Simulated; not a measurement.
# C (Carbon) (001): surface energy and levels, part 2 of 3

Aim: for C (Carbon), compute energy, relaxation and work function or band edges of the (001) face.

DFT PBEsol, scalar-relativistic, plane waves, PAW.

### Step 4. Single point on the unrelaxed (001) slab

A COD entry behind a cell of this session may itself be a prediction, so a difference from it is no test against experiment.

The cell repeats along c, and a dipole correction in the vacuum removes the field between the copies.

Contents of input.yaml:

```yaml
crystal:
  lattice:
    - [2.4988149011, 0.0, 0.0]
    - [-1.2494074505, 2.1640371837, 0.0]
    - [0.0, 0.0, 28.0051217521]
  atoms:
    - { symbol: C, position: [0.6666666667, 0.3333333333, 0.2678081555] }
    - { symbol: C, position: [0.3333333333, 0.6666666667, 0.2864695515] }
    - { symbol: C, position: [0.3333333333, 0.6666666667, 0.3420952043] }
    - { symbol: C, position: [0.6666666667, 0.3333333333, 0.3607566004] }
    - { symbol: C, position: [0.6666666667, 0.3333333333, 0.4163822531] }
    - { symbol: C, position: [0.3333333333, 0.6666666667, 0.4350436492] }
    - { symbol: C, position: [0.3333333333, 0.6666666667, 0.490669302] }
    - { symbol: C, position: [0.6666666667, 0.3333333333, 0.509330698] }
    - { symbol: C, position: [0.6666666667, 0.3333333333, 0.5649563508] }
    - { symbol: C, position: [0.3333333333, 0.6666666667, 0.5836177469] }
    - { symbol: C, position: [0.3333333333, 0.6666666667, 0.6392433996] }
    - { symbol: C, position: [0.6666666667, 0.3333333333, 0.6579047957] }
    - { symbol: C, position: [0.6666666667, 0.3333333333, 0.7135304485] }
    - { symbol: C, position: [0.3333333333, 0.6666666667, 0.7321918445] }
basis:
  ecutwfc: 420
kpoints:
  mp_grid: { grid: [12, 12, 1] }
hamiltonian:
  xc: pbesol
scf:
  occupations: { method: gaussian, width: 0.05 }
output:
  forces: true
  stress: true
  eigenvalues: true
  write_density: true
  write_potential: true
  elf: true
  volumetric_format: npy
efield:
  axis: 3
  dipole_correction: true
```

The run is started by

```console
$ dft run input.yaml --threads 1 --pin off --max-ram 2560MiB --backend cpu --events-out ev --progress --plain --runs-dir out
```

Output:

```text
Warning: RAYON_NUM_THREADS=1 ignored (pool sized by the plan → 1); use --threads N
Engine: dft, x86_64-unknown-linux-gnu
Pseudopotentials: kind: paw
Pseudopotential: C, paw, valence charge 4, recommended cutoff 420 eV (normal), C.paw
Functional definition: PBEsol
  exchange = pbesol_x
  correlation = pbesol_c
Crystal: 14 atoms, lattice volume = 151.438 Å³
Basis set: ecut = 420 eV, 2907 PW (Γ), exchange–correlation on 36×36×384 points (8 copies of the dense FFT grid, shifted against one another)
Bands: 42, of which v1, the nominal top of the filled ones, is band 28 counted from 1 (27 counted from 0)
Symmetry: 6 space group operations
k-points: 19 of 144 (time reversal used)
Non-local potential: C, projectors of the file, l = 0: 2, l = 1: 2, l = 2: 1
PAW form: soft (Blöchl's): semilocal exchange-correlation on the pseudo side does not see the compensation charge
PAW frozen core: C, regenerated for the run's functional, and the local potential with it (the file was generated under x = pbe(κ = 0.804, μ = 0.2195149727645171), c = pbe(β = 0.06672455060314922))
PAW one-centre angular grid: C, 110 points (default); XC on 64 Gauss nodes
Initial density: superposition of atomic densities (neutral atoms: chi_scale 0, normalization atom), corrected by the library's trained network
Initial wavefunctions: pseudopotential atomic-orbital guess
Functional: x = pbesol(κ = 0.804, μ = 0.12345679012345678), c = pbesol(β = 0.046)
SCF iter   1: F=—  HF=-3447.753550 eV  |F-HF|=—  |Δ(HF+E_count)|=         —  Δρ=1.22e-2  dr2=3.68e-1  ethr=1.77e-3  p=0.000 e·Å  D=2.41e-13 V/Å  ΔV_dip=-0.00 eV  dr2_dipole=1.00e-4  V_vac-E_F(+/−)=6.58/6.58 eV  ⟨swp⟩=9.6  Hψ=4726  notcnv=0  defer=99
efield: sawtooth ramp at fractional position 0.9500 (placed from the atoms, in the widest stretch of the axis that holds none; the zero of the levels goes with the place), width 0.1000; the density the first Hamiltonian is built on has a dipole p = 0.000 e·Å; the dipole correction subtracts the counter field D = 2.41e-13 V/Å, which shifts the + side's vacuum level by -0.00 eV against the − side's; the planar-averaged density in the ramp window peaks in size at 1.2e-4 e/Å³
preconditioner: auto → LDOS  [metal: Δε(μ)=0.017 eV  Ē_g=16.131 eV  σ=0.050 eV  W_gap=0.19  n_scr=20 (ndim 8)  ℏωp=22.6 eV  f_vac=0.425  D(μ)=12.59/eV (n_scr^D=172)  β→1.0]
SCF iter   2: F=—  HF=-3447.707377 eV  |F-HF|=—  |Δ(HF+E_count)|=   4.62e-2  Δρ=6.10e-3  dr2=1.81e-1  ethr=6.56e-4  p=0.000 e·Å  D=6.39e-6 V/Å  ΔV_dip=-0.00 eV  dr2_dipole=2.23e-5  V_vac-E_F(+/−)=6.29/6.29 eV  ⟨swp⟩=3.8  Hψ=1381  notcnv=0  defer=114
SCF iter   3: F=—  HF=-3447.700133 eV  |F-HF|=—  |Δ(HF+E_count)|=   7.24e-3  Δρ=4.63e-3  dr2=1.12e-1  ethr=3.22e-4  p=0.000 e·Å  D=1.69e-5 V/Å  ΔV_dip=-0.00 eV  dr2_dipole=3.69e-5  V_vac-E_F(+/−)=6.02/6.02 eV  ⟨swp⟩=2.5  Hψ=851  notcnv=0  defer=114
SCF iter   4: F=—  HF=-3447.697465 eV  |F-HF|=—  |Δ(HF+E_count)|=   2.67e-3  Δρ=2.56e-3  dr2=4.65e-2  ethr=2.00e-4  p=0.000 e·Å  D=2.73e-5 V/Å  ΔV_dip=-0.00 eV  dr2_dipole=1.38e-5  V_vac-E_F(+/−)=5.63/5.63 eV  ⟨swp⟩=3.0  Hψ=982  notcnv=0  defer=114
SCF iter   5: F=—  HF=-3447.694429 eV  |F-HF|=—  |Δ(HF+E_count)|=   3.04e-3  Δρ=1.63e-3  dr2=2.50e-2  ethr=8.31e-5  p=0.000 e·Å  D=1.81e-5 V/Å  ΔV_dip=-0.00 eV  dr2_dipole=2.04e-7  V_vac-E_F(+/−)=5.53/5.53 eV  ⟨swp⟩=2.8  Hψ=997  notcnv=0  defer=114
SCF iter   6: F=—  HF=-3447.692137 eV  |F-HF|=—  |Δ(HF+E_count)|=   2.29e-3  Δρ=1.19e-3  dr2=1.12e-2  ethr=4.46e-5  p=0.000 e·Å  D=4.90e-6 V/Å  ΔV_dip=-0.00 eV  dr2_dipole=2.43e-8  V_vac-E_F(+/−)=5.56/5.56 eV  ⟨swp⟩=1.5  Hψ=894  notcnv=0  defer=114
SCF iter   7: F=—  HF=-3447.692012 eV  |F-HF|=—  |Δ(HF+E_count)|=   1.25e-4  Δρ=7.10e-4  dr2=2.00e-3  ethr=1.99e-5  p=-0.000 e·Å  D=-6.23e-6 V/Å  ΔV_dip=0.00 eV  dr2_dipole=4.30e-6  V_vac-E_F(+/−)=5.71/5.71 eV  ⟨swp⟩=3.1  Hψ=1065  notcnv=0  defer=119
SCF iter   8: F=—  HF=-3447.691917 eV  |F-HF|=—  |Δ(HF+E_count)|=   9.48e-5  Δρ=3.35e-4  dr2=1.78e-4  ethr=3.56e-6  p=-0.000 e·Å  D=-7.83e-6 V/Å  ΔV_dip=0.00 eV  dr2_dipole=4.78e-7  V_vac-E_F(+/−)=5.81/5.81 eV  ⟨swp⟩=3.4  Hψ=1252  notcnv=0  defer=114
SCF iter   9: F=—  HF=-3447.691939 eV  |F-HF|=—  |Δ(HF+E_count)|=   2.20e-5  Δρ=2.27e-4  dr2=7.21e-5  ethr=3.17e-7  p=-0.000 e·Å  D=-3.35e-6 V/Å  ΔV_dip=0.00 eV  dr2_dipole=3.13e-10  V_vac-E_F(+/−)=5.83/5.83 eV  ⟨swp⟩=2.4  Hψ=1256  notcnv=0  defer=113
SCF iter  10: F=—  HF=-3447.691960 eV  |F-HF|=—  |Δ(HF+E_count)|=   2.09e-5  Δρ=1.38e-4  dr2=3.05e-5  ethr=1.29e-7  p=-0.000 e·Å  D=-1.10e-7 V/Å  ΔV_dip=0.00 eV  dr2_dipole=2.56e-7  V_vac-E_F(+/−)=5.83/5.83 eV  ⟨swp⟩=2.5  Hψ=1121  notcnv=0  defer=113
SCF iter  11: F=—  HF=-3447.691962 eV  |F-HF|=—  |Δ(HF+E_count)|=   1.50e-6  Δρ=7.39e-5  dr2=1.01e-5  ethr=5.45e-8  p=0.000 e·Å  D=9.23e-7 V/Å  ΔV_dip=-0.00 eV  dr2_dipole=4.03e-7  V_vac-E_F(+/−)=5.83/5.83 eV  ⟨swp⟩=2.3  Hψ=1292  notcnv=0  defer=113
SCF iter  12: F=—  HF=-3447.691960 eV  |F-HF|=—  |Δ(HF+E_count)|=   1.79e-6  Δρ=2.85e-5  dr2=2.15e-6  ethr=1.80e-8  p=0.000 e·Å  D=1.70e-6 V/Å  ΔV_dip=-0.00 eV  dr2_dipole=1.88e-9  V_vac-E_F(+/−)=5.83/5.83 eV  ⟨swp⟩=2.5  Hψ=1379  notcnv=0  defer=113
SCF iter  13: F=—  HF=-3447.691961 eV  |F-HF|=—  |Δ(HF+E_count)|=   1.07e-6  Δρ=1.39e-5  dr2=7.69e-7  ethr=3.84e-9  p=0.000 e·Å  D=1.25e-6 V/Å  ΔV_dip=-0.00 eV  dr2_dipole=2.26e-9  V_vac-E_F(+/−)=5.83/5.83 eV  ⟨swp⟩=2.2  Hψ=1164  notcnv=0  defer=113
SCF iter  14: F=—  HF=-3447.691962 eV  |F-HF|=—  |Δ(HF+E_count)|=   7.11e-7  Δρ=6.30e-6  dr2=2.92e-7  ethr=1.37e-9  p=0.000 e·Å  D=7.40e-7 V/Å  ΔV_dip=-0.00 eV  dr2_dipole=1.34e-9  V_vac-E_F(+/−)=5.82/5.82 eV  ⟨swp⟩=2.5  Hψ=1159  notcnv=0  defer=113
SCF iter  15: F=-3447.691962 eV  HF=-3447.691962 eV  |F-HF|=1.24e-8  |Δ(HF+E_count)|=   9.88e-8  Δρ=3.81e-6  dr2=8.82e-8  ethr=1.79e-10  p=0.000 e·Å  D=4.46e-7 V/Å  ΔV_dip=-0.00 eV  dr2_dipole=1.05e-9  V_vac-E_F(+/−)=5.82/5.82 eV  ⟨swp⟩=26.5  Hψ=8872  notcnv=0
SCF 1 converged in 15 iterations: F = -3447.691962 eV  dr2 = 8.82e-8
WARN: The output density's exchange-correlation potential varies sharply where the density is thin. Do not read a vacuum level from v_tot or v_xc, or from such a field of the output density. On a cell that repeats whose density bears no net charge and no dipole along the vacuum's axis use v_es (v_loc + v_h of the components); under efield.dipole_correction with no amplitude use v_es + v_field, which holds any external_charges[].barrier, or the levels of the report's work_function block, which leave it out; under a non-zero efield.amplitude the vacuum is tilted and has no level; on a cell that repeats and bears such a dipole with no correction it is tilted too, and efield.dipole_correction with no amplitude gives each side of its ramp a level where efield: is served; in a cell that repeats whose density bears a net charge (total_charge, or a fill off its count) it is curved and has none; of a slab under crystal.periodic whose density bears no net charge use v_es, which has a level on each side, short of where the two are joined; of another it falls or rises all the way out and has none; of a slab beside external_charges read slab_vacuum_level instead, which it has where they leave it neutral. The grid or the basis barely resolves most such structure, and the values can differ between equally converged runs; as a rule a tighter scf.convergence.dr2_threshold does not remove it. Where the density itself ripples (under the LDA too) a higher basis.ecutwfc lessens it. The files hold the spikes' plane waves up to the density's cutoff. Files: v_tot_of_output_density and the like, and their columns of v_z.tsv (output.write_potential); v_xc_of_output_density and the like, and their columns of v_comp_z.tsv (output.write_potential_components). Measured: with its Gaussian average of σ = 0.25 Å subtracted twice, the exchange-correlation potential is over 0.1 eV at 993 of the grid points where the equally averaged density (valence and model cores) is under 1e-3 e/Å³, and 0.441 eV at the most among them, at an averaged density of 8.3e-8 e/Å³. The input density's (outcome.potential() and, of a run that writes arrays, v_tot and v_xc) is over 0.1 eV, so measured, at 526 points of its own thin density, 0.209 eV at the most. See output.write_potential in the manual, Limitations
SCF converged after 15 iterations
Free energy (F): -3447.691962 eV
Harris-Foulkes:  -3447.691962 eV  (|F-HF|=1.24e-8)
Internal energy: -3447.672535 eV  (E = F + TS)
E sigma→0 (E₀):  -3447.682248 eV
Entropy (-TS):   -0.019427 eV (-1.388 meV/atom)
Fermi energy:    4.480920 eV
Dipole field:    D = -0.000050 V/Å  (p = -0.000042 e·Å, saw-weighted, corrected)
Work function:   Φ+ = 5.8248 eV   Φ− = 5.8233 eV
Levels:          The Fermi level and band energies are counted from a zero that moves with the ramp; work functions are not
--- Per-component energies (eV) ---
  E_band       = -273.811562
  E_kinetic    = 1280.586983
  E_local      = -57741.459785  (includes V_loc(G=0)·N_el)
  E_nonlocal   = 375.208153
  E_hartree    = 28372.131592
  E_xc         = -673.719423
  E_vxc        = -838.559855  (∫ρ·V_xc dr)
  E_paw        = -1333.798697  (= ΣΔE_a)
  E_vpaw       = -93.805113  (= ΣTr[D̂ρ^β])
  E_aug_tail   = 0.000120  (compensation charges beyond the density's cutoff)
  E_efield     = 0.000000  (sawtooth field / dipole correction)
  E_vefield    = 0.000000  (∫n·V_field dr)
  E_ewald      = 26273.083116
  E_core_change = 0.295407  (= ΣΔE_core)
  E_smearing   = -0.019427  (= −TS)
  E_closure    = 0.000000  (closes the sum)
  Σ components = -3447.691962   (vs F -3447.691962, Δ=0.00e0)
--- Forces (eV/Å), atoms counted from 1 ---
  atom   1  C      0.00000000     0.00000000     3.71266985
  atom   2  C     -0.00000000    -0.00000000    -4.43683903
  atom   3  C      0.00000000     0.00000000     1.06564867
  atom   4  C      0.00000000     0.00000000    -0.45357221
  atom   5  C      0.00000000    -0.00000000     0.17359521
  atom   6  C     -0.00000000     0.00000000    -0.10055378
  atom   7  C      0.00000000     0.00000000     0.07033074
  atom   8  C      0.00000000     0.00000000    -0.07021918
  atom   9  C     -0.00000000    -0.00000000     0.10045375
  atom  10  C      0.00000000     0.00000000    -0.17364106
  atom  11  C     -0.00000000     0.00000000     0.45359777
  atom  12  C     -0.00000000    -0.00000000    -1.06565066
  atom  13  C      0.00000000     0.00000000     4.43683801
  atom  14  C     -0.00000000    -0.00000000    -3.71265318
  max |Σ_I F_I| component: 4.90e-6 eV/Å
--- Stress (GPa, compression-positive) ---
       -0.531413      -0.000000      -0.000000
       -0.000000      -0.531413      -0.000000
       -0.000000      -0.000000      -1.684569
  P = ⅓ Tr σ = -0.9158 GPa (-9.158 kbar)
--- Band table (eV; the first three rows and the last of 19) ---
  k-point 0: bands = ["-17.9476", "-17.3901", "-16.6317", "-15.6822", "-14.5439", "-13.2452", "-12.4214", "-9.0197", "-7.1496", "-5.0654", "-2.8360", "-0.5366", "0.8433", "0.8433", "1.2990", "1.2990", "1.6866", "1.8836", "1.8836", "2.5522", "2.5522", "3.2405", "3.2405", "4.0390", "4.0390", "4.1447", "4.1447", "4.3645", "4.6852", "9.0580", "9.0580", "9.7312", "9.8368", "9.8368", "9.9415", "10.2469", "10.7408", "10.7408", "10.8164", "11.2471", "11.5941", "11.6740"]
  k-point 1: bands = ["-17.7738", "-17.2169", "-16.4595", "-15.5117", "-14.3757", "-13.0804", "-12.2630", "-8.8619", "-7.0022", "-4.9340", "-2.7314", "-0.4867", "-0.0183", "0.4538", "0.4847", "0.9469", "1.0563", "1.5404", "1.5557", "1.8380", "2.2183", "2.4316", "2.9149", "3.2045", "3.3390", "3.7138", "3.8191", "4.5073", "4.7216", "9.1033", "9.5269", "9.7228", "10.0418", "10.1630", "10.3213", "10.4789", "10.6291", "11.0214", "11.2481", "11.3824", "11.8207", "12.0145"]
  k-point 2: bands = ["-17.2542", "-16.6994", "-15.9452", "-15.0023", "-13.8736", "-12.5883", "-11.7889", "-8.4000", "-6.5764", "-4.5685", "-2.4924", "-2.0377", "-1.5489", "-0.9388", "-0.3341", "-0.3078", "-0.1682", "0.1395", "0.6643", "0.7488", "1.2717", "1.4448", "1.6086", "1.6659", "2.1571", "2.9567", "3.0621", "4.5437", "4.5821", "9.0051", "9.4391", "10.1796", "10.4968", "10.5856", "10.7562", "10.8486", "11.0088", "11.4437", "11.8408", "12.2383", "12.4527", "12.4572"]
  k-point 18: bands = ["-10.7323", "-10.7322", "-10.2552", "-10.2552", "-9.6529", "-9.6529", "-8.3552", "-8.3552", "-7.4510", "-7.4510", "-7.3275", "-6.7747", "-6.3434", "-6.3434", "-6.0482", "-5.7675", "-5.7675", "-5.1944", "-4.2800", "-3.3687", "-3.1383", "-2.7572", "-2.7572", "-1.5346", "-1.5346", "-0.6862", "-0.6862", "4.6827", "4.6827", "7.4857", "9.0116", "10.9215", "11.8953", "11.8953", "13.0150", "13.4063", "13.4063", "14.8614", "14.8614", "15.1283", "16.3566", "16.3567"]
```

Run time: 14 s. Hardware: 1 thread of Intel Xeon 6975P-C (Granite Rapids), shared host; peak memory 0.4 GiB.

This gives work function 5.82 eV.

Plane-averaged electrostatic potential energy of an electron across the slab, counted from the Fermi level:

z (Å), V (eV) and a bar:
```
     1.75       5.82 ##############################
     2.33       5.82 ##############################
     2.63       5.82 ##############################
     3.21       5.82 ##############################
     3.79       5.82 ##############################
     4.38       5.82 ##############################
     4.67       5.82 ##############################
     5.25       5.79 ##############################
     5.83       5.61 ##############################
     6.13       5.30 #############################
     6.71       2.53 ##########################
     7.29     -11.92 #########
     7.88     -20.14 
     8.17     -14.58 ######
     8.75      -1.84 #####################
     9.34     -12.60 #########
     9.63     -19.68 #
    10.21     -16.42 ####
    10.79      -2.60 ####################
    11.38     -11.82 ##########
    11.67     -19.21 #
    12.25     -17.55 ###
    12.84      -3.08 ####################
    13.13      -3.57 ###################
    13.71     -18.45 ##
    14.29     -18.45 ##
    14.88      -3.57 ###################
    15.17      -3.08 ####################
    15.75     -17.55 ###
    16.34     -19.21 #
    16.63     -11.82 ##########
    17.21      -2.60 ####################
    17.79     -16.42 ####
    18.38     -19.68 #
    18.67     -12.60 #########
    19.25      -1.84 #####################
    19.84     -14.58 ######
    20.13     -20.14 
    20.71     -11.92 #########
    21.30       2.53 ##########################
    21.88       5.31 #############################
    22.17       5.62 ##############################
    22.75       5.79 ##############################
    23.34       5.82 ##############################
    23.63       5.82 ##############################
    24.21       5.82 ##############################
    24.80       5.82 ##############################
    25.38       5.82 ##############################
    25.67       5.82 ##############################
    26.25       5.82 ##############################
```

Density in a lattice plane of the grid's cell (edges 2.50 and 28.01 Å, at 0.333 of the third edge), which holds C.

Values in e/Å³, 12 rows by 6 columns:
```
0.00 0.00 0.00 0.00 0.00 0.00
0.00 0.00 0.00 0.00 0.00 0.00
0.34 0.40 0.35 0.28 0.25 0.27
0.58 0.35 0.59 1.36 1.80 1.35
0.84 0.76 0.85 1.10 1.19 1.08
0.95 0.75 0.97 1.55 1.68 1.54
0.84 0.58 0.86 1.61 1.79 1.61
0.58 0.61 0.59 0.58 0.58 0.56
0.34 0.20 0.35 0.86 1.22 0.85
0.00 0.00 0.00 0.00 0.00 0.00
0.00 0.00 0.00 0.00 0.00 0.00
0.00 0.00 0.00 0.00 0.00 0.00
```
Columns run along the first of these edges and rows up along the second, over one cell in 6 and 12 even steps from the bottom left corner. Atoms in the plane (fractional): C at (0.67, 0.27), C at (0.67, 0.36), C at (0.67, 0.42), C at (0.67, 0.51), C at (0.67, 0.56), C at (0.67, 0.66), C at (0.67, 0.71).

ELF in the same plane.

Values, 12 rows by 6 columns:
```
0.00 0.00 0.00 0.00 0.00 0.00
0.00 0.00 0.00 0.00 0.00 0.00
0.53 0.59 0.52 0.35 0.25 0.33
0.54 0.28 0.53 0.52 0.24 0.53
0.72 0.54 0.72 0.70 0.48 0.70
0.79 0.57 0.78 0.66 0.22 0.68
0.72 0.49 0.72 0.52 0.05 0.54
0.54 0.47 0.53 0.51 0.42 0.50
0.53 0.19 0.52 0.76 0.72 0.76
0.00 0.00 0.00 0.00 0.01 0.00
0.00 0.00 0.00 0.00 0.00 0.00
0.00 0.00 0.00 0.00 0.00 0.00
```
Columns run along the first of these edges and rows up along the second, over one cell in 6 and 12 even steps from the bottom left corner. Atoms in the plane (fractional): C at (0.67, 0.27), C at (0.67, 0.36), C at (0.67, 0.42), C at (0.67, 0.51), C at (0.67, 0.56), C at (0.67, 0.66), C at (0.67, 0.71).

Both are smooth fields of the valence electrons: close to the nuclei they are not physical.

Maxima of ELF outside the ion cores: 0.94 on the C–C line, 0.8 Å from C; 0.88 beside C, off the lines to its neighbours, 1.0 Å from C.

[end of part 2 of 3]
